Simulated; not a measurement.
# Ga(H2O)H3 (GaH₅O): trial inputs and their diagnosis

Aim: try 2 inputs for Ga(H2O)H3 (GaH₅O) as typed, read how each ends, and find what has to change.

Computed with an electronic-structure code, Gaussian basis. Level: the settings change from run to run.

### 1 The geometry

The structure was relaxed beforehand with r2SCAN-D4 in a triple-zeta def2 set.

7 atoms, charge 0, spin multiplicity 1.

Atoms are counted from 1 here; the program's logs count them from 0.

Bond lengths: Ga1–O2 2.184 Å, Ga1–H5 1.567 Å, Ga1–H6 1.576 Å, Ga1–H7 1.567 Å, O2–H3 0.966 Å, O2–H4 0.966 Å. Angles: O2–Ga1–H5 96.0°, O2–Ga1–H6 96.0°, O2–Ga1–H7 96.3°, H5–Ga1–H6 118.1°, H5–Ga1–H7 120.4°, H6–Ga1–H7 118.1°, Ga1–O2–H3 109.6°, Ga1–O2–H4 109.5°, H3–O2–H4 106.2°.

### 2 Attempt 1

File in.yaml:

```yaml
crystal:
  periodic: [false, false, false]
  atoms:
    - {symbol: Ga, position_ang: [0.109535, -0.115910, -0.918137]}
    - {symbol: O, position_ang: [0.002813, -0.113893, 1.481358]}
    - {symbol: H, position_ang: [-0.909178, -0.279296, 1.452762]}
    - {symbol: H, position_ang: [0.490788, 0.775898, 1.658572]}
    - {symbol: H, position_ang: [1.635245, -0.086287, -1.033492]}
    - {symbol: H, position_ang: [-0.882232, 1.338432, -1.172096]}
    - {symbol: H, position_ang: [-0.895630, -1.357811, -1.172971]}
basis:
  gaussian: {orbitals: STO-3G}
hamiltonian: {xc: {name: wB97M-V}}
scf: {lower_state_search: off}
relax: {f_tol: 0.001, max_steps: 1}
output: {forces: true}
```

Launch:

```
dft run in.yaml --threads 4 --pin off --events-out ev --progress --plain --max-ram 3916MiB
```

Output:

```text
Functional definition: wB97M-V
  name "wB97M-V"
  cite "Mardirossian & Head-Gordon, J. Chem. Phys. 144, 214110 (2016) doi:10.1063/1.4952647"
  cite "Becke, J. Chem. Phys. 107, 8554 (1997) doi:10.1063/1.475007"
  cite "Vydrov & Van Voorhis, J. Chem. Phys. 133, 244103 (2010) doi:10.1063/1.3521275"
  # Of w^i u^j: cxij and so on, Table III.
  parameter omega = 0.3/bohr
  parameter cx = 0.15
  parameter cx01 = 1.007
  parameter cx10 = 0.259
  parameter css00 = 0.443
  parameter css04 = -1.437
  parameter css10 = -4.535
  parameter css20 = -3.390
  parameter css43 = 4.278
  parameter cos00 = 1.000
  parameter cos10 = 1.358
  parameter cos20 = 2.924
  parameter cos21 = -8.812
  parameter cos60 = -1.390
  parameter cos61 = 9.142
  parameter b = 6.0
  parameter c = 0.01
  gx(w, u) = 1 - cx + cx01*u + cx10*w
  gss(w, u) = css00 + css04*u^4 + css10*w + css20*w^2 + css43*w^4*u^3
  gos(w, u) = cos00 + cos10*w + (cos20 + cos21*u)*w^2 + (cos60 + cos61*u)*w^6
  exchange = spin_sum(e_x_unif_sr(omega)*gx(b97_w, b97_u_x)) + cx*exact_x_sr(omega) + exact_x_lr(omega)
  correlation = spin_sum(e_c_pw_mod_same_spin*gss(b97_w, b97_u_same))
      + integral(e_c_pw_mod_opposite_spin*gos(b97_w_opposite, b97_u_opposite)) + vv10(b, c)
these checks for a lower state are left out or cut short: stability, starts, cluster_reference, orbital_swaps, neighbouring_geometries, increment
331 factors; integrals over basis functions are off by at most 1.4e-5 eV
126 factors; integrals over basis functions are off by at most 5.2e-7 eV
mean field evaluation 1: about -53636.3329 eV, gradient 3.1e2 eV
mean field evaluation 2: about -53782.9907 eV, gradient 9.8e1 eV
mean field evaluation 4: about -53852.1974 eV, gradient 4.3e1 eV
mean field evaluation 8: about -53860.4242 eV, gradient 1.3e0 eV
mean field evaluation 16: about -53860.5466 eV, gradient 3.1e-1 eV
mean field -53860.55006220 eV, -1979.3387067936 hartree, gradient 3.0e-6 eV, S^2 0.000000; 0 other end points of the search recorded, 0 dependent functions left out
the calculation of the forces begins
reference -53860.55008821 eV, -1979.3387077496 hartree; 22, 22 occupied and 6, 6 virtual orbitals, 331 factors
relax step   1: F+E_penalty+E_count = -53860.55006220 eV  Δ(F+E_penalty+E_count) = +0.000e0 eV  max|allowed force component| = 8.314e0 eV/Å  Δτ_max = 0.0000 Å  (74 SCF iters, accepted)
Error: geometry relaxation did not converge after 1 steps: max|allowed force component| = 8.31e0 eV/Å (threshold 1.0e-3). Raise `relax.max_steps` over both its present limit and 1, loosen `relax.f_tol`, or start from a geometry closer to equilibrium. Where this run's directory can be resumed (`checkpoint.write`), a resume goes on for up to `relax.max_steps` more
```

Wall time 2 s (4 threads of Intel Xeon at 2.50GHz, shared host).

**Diagnosis.** It stopped unconverged. The relaxation is allowed too few steps for its threshold. The start was also shaken off the relaxed geometry, so there is far to go. To mend it, raise relax.max_steps.

### 3 Attempt 2

File in.yaml:

```yaml
crystal:
  periodic: [false, false, false]
  atoms:
    - {symbol: Ga, position_ang: [0.074240, -0.129737, -1.073259]}
    - {symbol: O, position_ang: [0.087229, -0.154475, 1.372240]}
    - {symbol: H, position_ang: [-0.928884, -0.118166, 1.741366]}
    - {symbol: H, position_ang: [0.572910, 0.739643, 1.739347]}
    - {symbol: H, position_ang: [1.817495, -0.067187, -1.266805]}
    - {symbol: H, position_ang: [-0.834633, 1.374074, -1.236358]}
    - {symbol: H, position_ang: [-0.788356, -1.644153, -1.276543]}
basis:
  gaussian: {orbitals: def2-mTZVPP, point_charges: [{charge: 2.00, position_ang: [6.503, -0.132, 0.916]}]}
hamiltonian: {xc: {name: wB97M-V}, dispersion: rvv10}
scf: {lower_state_search: off}
```

Launched as before.

Output:

```text
Error: invalid value for `hamiltonian.dispersion`: this functional's text states its nonlocal part
```

Run time: 0.05 s. Hardware: 4 threads of Intel Xeon at 2.50GHz, shared host.

What is wrong: Refused before any calculation. The dispersion term doesn't go with the functional. Its coordinates are also moved off the relaxed structure. 

### 4 How the tries ended

```csv
attempt,level,ended,cause,time
1,wB97M-V/STO-3G,not converged,the relaxation is allowed too few steps for its threshold,2 s
2,wB97M-V/def2-mTZVPP,refused,the dispersion term doesn't go with the functional,0.05 s
```

1 not converged, 1 refused. A refusal costs next to no computing time.
